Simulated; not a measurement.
**TiAs: energies, forces and stress near the listed structure**

A set of self-consistent runs on TiAs under random distortions, further strains and shifts, swapped elements, to map its energy surface near the listed cell.

Program: an electronic-structure code. Level of theory: DFT PBEsol, scalar-relativistic, plane waves, PAW. These are calculated values, not measurements.

## Step 1: The structure to begin with

Symmetry: P6_3/mmc, No. 194, hexagonal system. Conventional cell: a = 3.680 Å, b = 3.680 Å, c = 6.024 Å, α = 90.00°, β = 90.00°, γ = 120.00°. Ti (site symmetry -3m) is surrounded by 6 As at 2.60 Å. As (site symmetry -6m2) has 6 Ti at 2.60 Å as nearest neighbours.

As a file:

```cif
data_structure
_symmetry_space_group_name_H-M 'P6_3/mmc'
_symmetry_Int_Tables_number 194
_cell_length_a 3.6802
_cell_length_b 3.6802
_cell_length_c 6.0237
_cell_angle_alpha 90.000
_cell_angle_beta 90.000
_cell_angle_gamma 120.000
_cell_volume 70.65
loop_
_atom_site_label
_atom_site_type_symbol
_atom_site_symmetry_multiplicity
_atom_site_Wyckoff_symbol
_atom_site_fract_x
_atom_site_fract_y
_atom_site_fract_z
_atom_site_occupancy
Ti1 Ti 2 a 0.00000 0.00000 0.50000 1
As1 As 2 c 0.66667 0.33333 0.75000 1
```

The structure comes from the Materials Project (structure only).

## Step 2: A distortion of lower symmetry

Against the listed cell: strain xx, yy, zz, yz, xz, xy = -3.8, -4.9, -3.1, +0.0, -0.3, +0.0 %; atoms moved by 0.10 Å root mean square, at most 0.12 Å.

input.yaml reads:

```yaml
crystal:
  lattice:
    - [3.5410028109, 0.0, -0.01001011]
    - [-1.7705014054, 3.0298825839, 0.005005055]
    - [-0.0163843743, 0.0, 5.8377164385]
  atoms:
    - { symbol: Ti, position: [-0.009876845, 0.0239244419, 0.5072010972] }
    - { symbol: Ti, position: [0.033801287, 0.0239244419, -0.0072010972] }
    - { symbol: As, position: [0.6555713899, 0.3111427699, 0.75] }
    - { symbol: As, position: [0.3205041681, 0.6410083462, 0.25] }
basis:
  ecutwfc: 420
kpoints:
  mp_grid: { grid: [12, 12, 6] }
hamiltonian:
  xc: pbesol
scf:
  occupations: { method: gaussian, width: 0.1 }
output:
  forces: true
  stress: true
  eigenvalues: true
```

Started as:

```bash
> dft run input.yaml --threads 1 --pin off --max-ram 1331MiB --backend cpu --events-out ev --progress --plain --runs-dir out
```

Standard output:

```text
Warning: RAYON_NUM_THREADS=1 ignored (pool sized by the plan → 1); use --threads N
Engine: dft, x86_64-unknown-linux-gnu
Pseudopotentials: kind: paw
Pseudopotential: Ti, paw, valence charge 12, recommended cutoff 420 eV (normal), Ti.paw
Pseudopotential: As, paw, valence charge 15, recommended cutoff 420 eV (normal), As.paw
Functional definition: PBEsol
  exchange = pbesol_x
  correlation = pbesol_c
Crystal: 4 atoms, lattice volume = 62.631 Å³
Basis set: ecut = 420 eV, 1217 PW (Γ), exchange–correlation on 48×48×80 points (8 copies of the dense FFT grid, shifted against one another)
Bands: 33, of which v1, the nominal top of the filled ones, is band 27 counted from 1 (26 counted from 0)
Symmetry: 2 space group operations
Space group: C2 (ITA 5), of the structure as read, at distance tolerance 4.0e-5 Å
k-points: 242 of 864 (time reversal used)
Non-local potential: Ti, projectors of the file, l = 0: 3, l = 1: 2, l = 2: 3, l = 3: 1
Non-local potential: As, projectors of the file, l = 0: 2, l = 1: 2, l = 2: 3, l = 3: 1
PAW form: soft (Blöchl's): semilocal exchange-correlation on the pseudo side does not see the compensation charge
PAW frozen core: Ti, regenerated for the run's functional, and the local potential with it (the file was generated under x = pbe(κ = 0.804, μ = 0.2195149727645171), c = pbe(β = 0.06672455060314922))
PAW frozen core: As, regenerated for the run's functional, and the local potential with it (the file was generated under x = pbe(κ = 0.804, μ = 0.2195149727645171), c = pbe(β = 0.06672455060314922))
PAW one-centre angular grid: Ti, 590 points (default); XC on 64 Gauss nodes
PAW one-centre angular grid: As, 590 points (default); XC on 64 Gauss nodes
Initial density: superposition of atomic densities (neutral atoms: chi_scale 0, normalization atom), corrected by the library's trained network
Initial wavefunctions: pseudopotential atomic-orbital guess
Functional: x = pbesol(κ = 0.804, μ = 0.12345679012345678), c = pbesol(β = 0.046)
SCF iter   1: F=—  HF=-14577.131429 eV  |F-HF|=—  |Δ(HF+E_count)|=         —  Δρ=4.88e-3  dr2=1.19e-2  ethr=1.77e-3  ⟨swp⟩=5.4  Hψ=30113  notcnv=0
preconditioner: auto → Kerker (q_TF=auto, 2.662 Å⁻¹)  [metal: Δε(μ)=0.001 eV  Ē_g=6.524 eV  σ=0.100 eV  W_gap=0.01  n_scr=22 (ndim 8)  ℏωp=19.9 eV  f_vac=0.000  D(μ)=2.31/eV (n_scr^D=22)]
SCF iter   2: F=—  HF=-14577.128128 eV  |F-HF|=—  |Δ(HF+E_count)|=   3.30e-3  Δρ=2.23e-3  dr2=2.56e-3  ethr=2.20e-5  ⟨swp⟩=2.6  Hψ=14319  notcnv=0
SCF iter   3: F=—  HF=-14577.127798 eV  |F-HF|=—  |Δ(HF+E_count)|=   3.30e-4  Δρ=6.72e-4  dr2=3.37e-4  ethr=4.73e-6  ⟨swp⟩=2.0  Hψ=9304  notcnv=0
SCF iter   4: F=—  HF=-14577.127759 eV  |F-HF|=—  |Δ(HF+E_count)|=   3.95e-5  Δρ=1.41e-4  dr2=1.82e-5  ethr=6.25e-7  ⟨swp⟩=2.0  Hψ=12009  notcnv=0
SCF iter   5: F=—  HF=-14577.127752 eV  |F-HF|=—  |Δ(HF+E_count)|=   6.85e-6  Δρ=6.87e-5  dr2=2.97e-6  ethr=3.38e-8  ⟨swp⟩=2.0  Hψ=13780  notcnv=0
SCF iter   6: F=—  HF=-14577.127751 eV  |F-HF|=—  |Δ(HF+E_count)|=   3.10e-7  Δρ=1.91e-5  dr2=2.32e-7  ethr=5.51e-9  ⟨swp⟩=2.0  Hψ=13025  notcnv=0
SCF iter   7: F=-14577.127751 eV  HF=-14577.127751 eV  |F-HF|=4.39e-9  |Δ(HF+E_count)|=   1.60e-8  Δρ=4.05e-6  dr2=1.04e-8  ethr=1.85e-10  ⟨swp⟩=6.9  Hψ=30835  notcnv=0
SCF 1 converged in 7 iterations: F = -14577.127751 eV  dr2 = 1.04e-8
SCF converged after 7 iterations
Free energy (F): -14577.127751 eV
Harris-Foulkes:  -14577.127751 eV  (|F-HF|=4.39e-9)
Internal energy: -14577.116026 eV  (E = F + TS)
E sigma→0 (E₀):  -14577.121889 eV
Entropy (-TS):   -0.011726 eV (-2.931 meV/atom)
Fermi energy:    15.202118 eV
--- Per-component energies (eV) ---
  E_band       = -599.453749
  E_kinetic    = 767.265112
  E_local      = -4391.722448  (includes V_loc(G=0)·N_el)
  E_nonlocal   = -1317.107972
  E_hartree    = 2317.362581
  E_xc         = -358.429425
  E_vxc        = -411.694389  (∫ρ·V_xc dr)
  E_paw        = -5632.581079  (= ΣΔE_a)
  E_vpaw       = 119.081411  (= ΣTr[D̂ρ^β])
  E_aug_tail   = 0.000235  (compensation charges beyond the density's cutoff)
  E_ewald      = -5964.114655
  E_core_change = 2.211626  (= ΣΔE_core)
  E_smearing   = -0.011726  (= −TS)
  E_closure    = -0.000000  (closes the sum)
  Σ components = -14577.127751   (vs F -14577.127751, Δ=0.00e0)
--- Forces (eV/Å), atoms counted from 1 ---
  atom   1  Ti     1.03047055    -1.63008190    -0.71338736
  atom   2  Ti    -1.03047055    -1.63008190     0.71338736
  atom   3  As     0.00000000     1.37883379     0.00000000
  atom   4  As     0.00000000     1.88135701     0.00000000
  max |Σ_I F_I| component: 2.70e-5 eV/Å
--- Stress (GPa, compression-positive) ---
       13.688256       0.000000      -1.554698
        0.000000      15.271708       0.000000
       -1.554697       0.000000      20.020191
  P = ⅓ Tr σ = 16.3267 GPa (163.267 kbar)
--- Band table (eV; the first three rows and the last of 242) ---
  k-point 0: bands = ["-41.5564", "-41.5102", "-20.2113", "-20.1937", "-20.1835", "-20.1797", "-20.1686", "-20.1682", "-20.1479", "-20.1388", "-20.1329", "-20.1288", "-18.0793", "-17.9835", "-17.9745", "-17.9329", "-17.9271", "-17.6668", "1.7874", "4.2838", "8.7166", "12.1154", "12.2489", "13.5768", "14.7299", "14.8135", "14.8994", "15.1260", "16.3476", "16.5099", "16.6226", "17.3192", "17.3219"]
  k-point 1: bands = ["-41.5537", "-41.5129", "-20.2118", "-20.1938", "-20.1853", "-20.1795", "-20.1692", "-20.1656", "-20.1477", "-20.1390", "-20.1328", "-20.1287", "-18.0545", "-17.9814", "-17.9714", "-17.9350", "-17.9302", "-17.6934", "1.9011", "4.0022", "9.1426", "12.2154", "12.3610", "13.3535", "14.4691", "14.5257", "15.0301", "15.0472", "16.0850", "16.4293", "16.4831", "17.6414", "17.8836"]
  k-point 2: bands = ["-41.5466", "-41.5201", "-20.2126", "-20.1938", "-20.1882", "-20.1792", "-20.1692", "-20.1622", "-20.1472", "-20.1394", "-20.1325", "-20.1286", "-17.9908", "-17.9739", "-17.9632", "-17.9402", "-17.9378", "-17.7633", "2.2315", "3.3931", "10.1660", "12.4862", "12.6063", "12.6943", "13.7918", "13.9451", "15.2268", "15.3019", "15.9119", "16.1195", "16.1666", "17.4280", "18.5563"]
  k-point 241: bands = ["-41.5441", "-41.5050", "-20.2129", "-20.1999", "-20.1801", "-20.1750", "-20.1688", "-20.1549", "-20.1502", "-20.1328", "-20.1308", "-20.1227", "-18.0925", "-18.0400", "-18.0234", "-18.0049", "-17.9670", "-17.6599", "3.9095", "4.3899", "10.0887", "10.3182", "11.3081", "11.5257", "12.1827", "12.7686", "15.1643", "15.9446", "16.1400", "16.6723", "17.0326", "17.2060", "17.6494"]
```

Run time: 81 s. Hardware: 1 thread of an x86-64 CPU, shared host; peak memory 0.64 GiB.

## Step 3: Random moves and strain, cell strained

What differs from the listed cell: strain xx, yy, zz, yz, xz, xy = +1.8, +5.4, +0.3, +3.0, +0.0, +0.5 %; atoms moved by 0.25 Å root mean square, at most 0.38 Å.

input.yaml reads:

```yaml
crystal:
  lattice:
    - [3.7472773204, 0.0165608438, -0.0005520281]
    - [-1.8592965488, 3.3522993796, 0.0958900901]
    - [-0.0009035501, 0.1807100112, 6.0409549644]
  atoms:
    - { symbol: Ti, position: [-0.0424436389, -0.0035109893, 0.509638647] }
    - { symbol: Ti, position: [0.0898950403, 0.0820831025, 0.0357855105] }
    - { symbol: As, position: [0.655432868, 0.3120069722, 0.7241336965] }
    - { symbol: As, position: [0.2971157306, 0.6094209147, 0.2304421461] }
basis:
  ecutwfc: 420
kpoints:
  mp_grid: { grid: [12, 12, 6] }
hamiltonian:
  xc: pbesol
scf:
  occupations: { method: gaussian, width: 0.1 }
output:
  forces: true
  stress: true
  eigenvalues: true
  populations: true
```

Started as:

```bash
> dft run input.yaml --threads 1 --pin off --max-ram 1331MiB --backend cpu --events-out ev --progress --plain --runs-dir out
```

Standard output:

```text
Warning: RAYON_NUM_THREADS=1 ignored (pool sized by the plan → 1); use --threads N
[... 7 set-up lines as earlier in the session ...]
Crystal: 4 atoms, lattice volume = 76.008 Å³
Basis set: ecut = 420 eV, 1489 PW (Γ), exchange–correlation on 54×54×90 points (8 copies of the dense FFT grid, shifted against one another)
Bands: 33, of which v1, the nominal top of the filled ones, is band 27 counted from 1 (26 counted from 0)
Symmetry: 1 space group operations
Space group: P1 (ITA 1), of the structure as read, at distance tolerance 4.2e-5 Å
k-points: 436 of 864 (time reversal used)
[... 10 set-up lines as earlier in the session ...]
SCF iter   1: F=—  HF=-14576.073268 eV  |F-HF|=—  |Δ(HF+E_count)|=         —  Δρ=5.70e-3  dr2=2.73e-2  ethr=1.77e-3  ⟨swp⟩=5.7  Hψ=53192  notcnv=0
preconditioner: auto → Kerker (q_TF=auto, 2.577 Å⁻¹)  [metal: Δε(μ)=0.002 eV  Ē_g=5.725 eV  σ=0.100 eV  W_gap=0.01  n_scr=22 (ndim 8)  ℏωp=18.1 eV  f_vac=0.000  D(μ)=3.06/eV (n_scr^D=22)]
SCF iter   2: F=—  HF=-14576.068978 eV  |F-HF|=—  |Δ(HF+E_count)|=   4.29e-3  Δρ=2.86e-3  dr2=7.76e-3  ethr=5.05e-5  ⟨swp⟩=1.2  Hψ=18180  notcnv=0
SCF iter   3: F=—  HF=-14576.068099 eV  |F-HF|=—  |Δ(HF+E_count)|=   8.79e-4  Δρ=6.39e-4  dr2=5.03e-4  ethr=1.44e-5  ⟨swp⟩=2.0  Hψ=15926  notcnv=0
SCF iter   4: F=—  HF=-14576.068030 eV  |F-HF|=—  |Δ(HF+E_count)|=   6.89e-5  Δρ=1.69e-4  dr2=4.26e-5  ethr=9.32e-7  ⟨swp⟩=2.2  Hψ=19011  notcnv=0
SCF iter   5: F=—  HF=-14576.068029 eV  |F-HF|=—  |Δ(HF+E_count)|=   6.10e-7  Δρ=8.85e-5  dr2=1.14e-5  ethr=7.89e-8  ⟨swp⟩=2.0  Hψ=24921  notcnv=0  defer=1
SCF iter   6: F=—  HF=-14576.068019 eV  |F-HF|=—  |Δ(HF+E_count)|=   1.01e-5  Δρ=4.12e-5  dr2=3.08e-6  ethr=2.11e-8  ⟨swp⟩=2.0  Hψ=24873  notcnv=0  defer=4
SCF iter   7: F=—  HF=-14576.068019 eV  |F-HF|=—  |Δ(HF+E_count)|=   3.74e-7  Δρ=1.01e-5  dr2=1.86e-7  ethr=5.71e-9  ⟨swp⟩=2.0  Hψ=17843  notcnv=0  defer=5
```

Run time: 3.2 min. Hardware: 1 thread of an x86-64 CPU, shared host.

Time ran out before the run ended; nothing from it is used below.

[end of part 1 of 2]
